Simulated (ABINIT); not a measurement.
# GaP: single point with r2SCAN

GaP:

```
Ga P
1.0
     3.84172    0.00000    0.00000
    -1.92086    3.32703    0.00000
     0.00000    0.00000    6.33293
Ga P
2 2
Direct
  0.33333 0.66667 0.00005
  0.66667 0.33333 0.50005
  0.33333 0.66667 0.37395
  0.66667 0.33333 0.87395
```

Measurements of this composition are mostly on another form, of space group No. 216.

```
Program             : ABINIT 10.8.3 (patched build)
Task                : single point
Functional          : r2SCAN
Potentials or basis : unnamed-code PAW PBE default generated set, frozen core
Cutoff              : 490 eV
k mesh              : 6 × 6 × 3
Occupations         : fermi-dirac, width 0.05 eV
Spin                : no spin polarisation
```

- Pressure: 0.0 GPa
- Largest force: 0.004 eV/Å
- Band gap on the k mesh: 1.73 eV, direct

Forces in eV/Å, atoms in the order of the input:
```
Ga   0.000  0.000  0.004
Ga   0.000  0.000  0.004
P    0.000  0.000 -0.004
P    0.000  0.000 -0.004
```

Levels at points of the mesh, in eV from the valence-band top:
| k point | band 16 | band 17 | band 18 | band 19 | band 20 | band 21 |
| --- | --- | --- | --- | --- | --- | --- |
| (0.00, 0.00, 0.00) | -0.19 | 0.00 | 0.00 | 1.73 | 2.37 | 3.92 |
| (0.50, 0.00, 0.00) | -2.87 | -2.55 | -1.26 | 1.78 | 3.26 | 4.08 |

Wall time 60 s on 4 MPI ranks on Arm Neoverse V1, with other jobs on the host, peak memory 0.96 GiB a rank.

Caveat: the atomic spheres overlap; the PAW data sets were made with another functional, which shifts forces and pressure a little; an odd mesh through Γ misses points on the zone boundary, where band edges often lie.
